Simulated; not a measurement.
**Molecular dynamics of Rb2Mn3S4**

Input:

```yaml
accuracy: low
crystal:
  lattice:
    - [-3.033698, 5.726444, 6.942118]
    - [3.033698, -5.726444, 6.942118]
    - [3.033698, 5.726444, -6.942118]
  atoms:
    - { symbol: Rb, position: [0.6204489, 0.2622669, 0.8827158] }
    - { symbol: Rb, position: [0.3795511, 0.7377331, 0.1172842] }
    - { symbol: Rb, position: [0.1204489, 0.2377331, 0.358182] }
    - { symbol: Rb, position: [0.8795511, 0.7622669, 0.641818] }
    - { symbol: Mn, position: [0.75, 0.25, 0.5], spin: 3.5 }
    - { symbol: Mn, position: [0.25, 0.75, 0.5], spin: 3.5 }
    - { symbol: Mn, position: [0.9725966, 0.75, 0.2225966], spin: 3.5 }
    - { symbol: Mn, position: [0.5274034, 0.75, 0.7774034], spin: 3.5 }
    - { symbol: Mn, position: [0.0274034, 0.25, 0.7774034], spin: 3.5 }
    - { symbol: Mn, position: [0.4725966, 0.25, 0.2225966], spin: 3.5 }
    - { symbol: S, position: [0.0144569, 0.431012, 0.1477096] }
    - { symbol: S, position: [0.2833024, 0.8667472, 0.8522904] }
    - { symbol: S, position: [0.2166976, 0.068988, 0.5834448] }
    - { symbol: S, position: [0.4855431, 0.6332527, 0.4165552] }
    - { symbol: S, position: [0.9855431, 0.568988, 0.8522904] }
    - { symbol: S, position: [0.7166976, 0.1332528, 0.1477096] }
    - { symbol: S, position: [0.7833024, 0.931012, 0.4165552] }
    - { symbol: S, position: [0.5144569, 0.3667472, 0.5834448] }
magnetization:
  spin_polarized: true
basis:
  ecutwfc: 420.0
kpoints:
  mp_grid: { grid: [1, 2, 2] }
hamiltonian:
  xc: pbe
scf:
  occupations: { method: fermi_dirac, width: 0.05 }
  lower_state_search: "off"
  max_iter: 81
md:
  timestep: 12.0
  n_steps: 130
  ensemble: nve
  temperature: 1440.0
  initial_velocities: maxwell_boltzmann
  seed: 539881
```

Launched with:

```bash
$ dft run input.yaml --threads 2 --pin off --max-ram 5120MiB --backend cpu --events-out ev --progress --plain --runs-dir out
```

It starts from an unrelaxed structure (largest force component 0.25 eV/Å).

Output, in part (step lines):

```
md step     0: t =     0.00 fs  T =  1440.0 K  F+E_penalty+E_count = -43692.92655472 eV  E_kin = 3.164285 eV  conserved = -43689.76226994 eV  (15 SCF iters)
md step     1: t =    12.00 fs  T =  1247.5 K  F+E_penalty+E_count = -43692.48777242 eV  E_kin = 2.741282 eV  conserved = -43689.74649018 eV  (11 SCF iters)
md step     2: t =    24.00 fs  T =   848.8 K  F+E_penalty+E_count = -43691.49829772 eV  E_kin = 1.865146 eV  conserved = -43689.63315128 eV  (17 SCF iters)
md step     3: t =    36.00 fs  T =   729.6 K  F+E_penalty+E_count = -43691.28522053 eV  E_kin = 1.603341 eV  conserved = -43689.68187994 eV  (17 SCF iters)
md step     4: t =    48.00 fs  T =   756.0 K  F+E_penalty+E_count = -43691.36721055 eV  E_kin = 1.661265 eV  conserved = -43689.70594565 eV  (16 SCF iters)
md step     5: t =    60.00 fs  T =   709.0 K  F+E_penalty+E_count = -43691.26557361 eV  E_kin = 1.557961 eV  conserved = -43689.70761268 eV  (10 SCF iters)
md step     6: t =    72.00 fs  T =   557.1 K  F+E_penalty+E_count = -43690.92003026 eV  E_kin = 1.224109 eV  conserved = -43689.69592116 eV  (11 SCF iters)
md step     7: t =    84.00 fs  T =   379.3 K  F+E_penalty+E_count = -43690.50262029 eV  E_kin = 0.833514 eV  conserved = -43689.66910671 eV  (10 SCF iters)
[... lines left out ...]
md step   130: t =  1560.00 fs  T =   768.2 K  F+E_penalty+E_count = -43691.37260716 eV  E_kin = 1.688006 eV  conserved = -43689.68460147 eV  (12 SCF iters)
```

The steps, from the saved trajectory:

```json
{"time (fs)": "0", "T (K)": "1440", "potential energy less start (eV)": "0.000", "conserved less start (meV/atom)": "0.00"}
{"time (fs)": "48", "T (K)": "756", "potential energy less start (eV)": "1.559", "conserved less start (meV/atom)": "3.13"}
{"time (fs)": "96", "T (K)": "333", "potential energy less start (eV)": "2.535", "conserved less start (meV/atom)": "5.70"}
{"time (fs)": "144", "T (K)": "705", "potential energy less start (eV)": "1.703", "conserved less start (meV/atom)": "4.88"}
{"time (fs)": "192", "T (K)": "816", "potential energy less start (eV)": "1.437", "conserved less start (meV/atom)": "3.59"}
{"time (fs)": "240", "T (K)": "575", "potential energy less start (eV)": "1.979", "conserved less start (meV/atom)": "4.29"}
{"time (fs)": "288", "T (K)": "824", "potential energy less start (eV)": "1.421", "conserved less start (meV/atom)": "3.79"}
{"time (fs)": "336", "T (K)": "864", "potential energy less start (eV)": "1.316", "conserved less start (meV/atom)": "2.83"}
{"time (fs)": "384", "T (K)": "705", "potential energy less start (eV)": "1.690", "conserved less start (meV/atom)": "4.14"}
{"time (fs)": "432", "T (K)": "460", "potential energy less start (eV)": "2.233", "conserved less start (meV/atom)": "4.48"}
{"time (fs)": "480", "T (K)": "633", "potential energy less start (eV)": "1.846", "conserved less start (meV/atom)": "4.06"}
{"time (fs)": "528", "T (K)": "908", "potential energy less start (eV)": "1.244", "conserved less start (meV/atom)": "4.17"}
{"time (fs)": "576", "T (K)": "743", "potential energy less start (eV)": "1.590", "conserved less start (meV/atom)": "3.28"}
{"time (fs)": "624", "T (K)": "561", "potential energy less start (eV)": "2.005", "conserved less start (meV/atom)": "4.12"}
{"time (fs)": "672", "T (K)": "783", "potential energy less start (eV)": "1.512", "conserved less start (meV/atom)": "3.83"}
{"time (fs)": "720", "T (K)": "782", "potential energy less start (eV)": "1.510", "conserved less start (meV/atom)": "3.51"}
{"time (fs)": "768", "T (K)": "708", "potential energy less start (eV)": "1.663", "conserved less start (meV/atom)": "3.07"}
{"time (fs)": "816", "T (K)": "726", "potential energy less start (eV)": "1.643", "conserved less start (meV/atom)": "4.19"}
{"time (fs)": "864", "T (K)": "712", "potential energy less start (eV)": "1.681", "conserved less start (meV/atom)": "4.56"}
{"time (fs)": "912", "T (K)": "623", "potential energy less start (eV)": "1.914", "conserved less start (meV/atom)": "6.58"}
{"time (fs)": "960", "T (K)": "676", "potential energy less start (eV)": "1.752", "conserved less start (meV/atom)": "4.12"}
{"time (fs)": "1008", "T (K)": "851", "potential energy less start (eV)": "1.352", "conserved less start (meV/atom)": "3.18"}
{"time (fs)": "1056", "T (K)": "702", "potential energy less start (eV)": "1.683", "conserved less start (meV/atom)": "3.38"}
{"time (fs)": "1104", "T (K)": "804", "potential energy less start (eV)": "1.442", "conserved less start (meV/atom)": "2.50"}
{"time (fs)": "1152", "T (K)": "657", "potential energy less start (eV)": "1.785", "conserved less start (meV/atom)": "3.51"}
{"time (fs)": "1200", "T (K)": "785", "potential energy less start (eV)": "1.500", "conserved less start (meV/atom)": "3.41"}
{"time (fs)": "1248", "T (K)": "656", "potential energy less start (eV)": "1.805", "conserved less start (meV/atom)": "4.62"}
{"time (fs)": "1296", "T (K)": "729", "potential energy less start (eV)": "1.628", "conserved less start (meV/atom)": "3.65"}
{"time (fs)": "1344", "T (K)": "759", "potential energy less start (eV)": "1.578", "conserved less start (meV/atom)": "4.53"}
{"time (fs)": "1392", "T (K)": "902", "potential energy less start (eV)": "1.243", "conserved less start (meV/atom)": "3.31"}
{"time (fs)": "1440", "T (K)": "626", "potential energy less start (eV)": "1.827", "conserved less start (meV/atom)": "2.04"}
{"time (fs)": "1488", "T (K)": "621", "potential energy less start (eV)": "1.861", "conserved less start (meV/atom)": "3.47"}
{"time (fs)": "1536", "T (K)": "727", "potential energy less start (eV)": "1.632", "conserved less start (meV/atom)": "3.68"}
```

All steps were run. The conserved energy wandered by up to 7.2 meV per atom (net 4.3 meV per atom), which is poor conservation. Over the second half the temperature averaged 0.50 of the 1440 K drawn at the start: a run that starts near a minimum puts about half its kinetic energy into the potential. A run of 1.6 ps of so small a system gives no equilibrium averages. No Hubbard correction was used and the magnetic state wasn't searched. Limits of this set-up: coarse k mesh, low accuracy level.

Mean squared displacements from the first frame to the last, about the centre of mass: Rb 0.25 Å², Mn 0.08 Å², S 0.06 Å².

Last frame:

```xyz
18
Lattice="-3.0337 5.7264 6.9421 3.0337 -5.7264 6.9421 3.0337 5.7264 -6.9421" Properties=species:S:1:pos:R:3
Rb 1.195 7.062 0.328
Rb 0.921 -0.953 6.620
Rb 1.612 1.141 -0.136
Rb 1.761 4.478 6.854
Mn 0.129 5.518 3.768
Mn 3.092 -0.083 3.459
Mn 0.274 2.524 10.579
Mn 3.070 3.078 3.272
Mn 3.200 3.405 -3.287
Mn 0.086 2.385 3.283
S 1.862 -1.451 2.117
S 4.433 1.411 2.143
S 1.233 4.360 -1.913
S 1.834 1.640 4.585
S 1.130 7.378 4.850
S -1.269 3.866 4.932
S 1.817 1.412 9.191
S 1.349 4.162 2.020
```

The run took 42 min on 2 threads of Arm Neoverse V2 (shared host), peak memory 1.8 GiB.
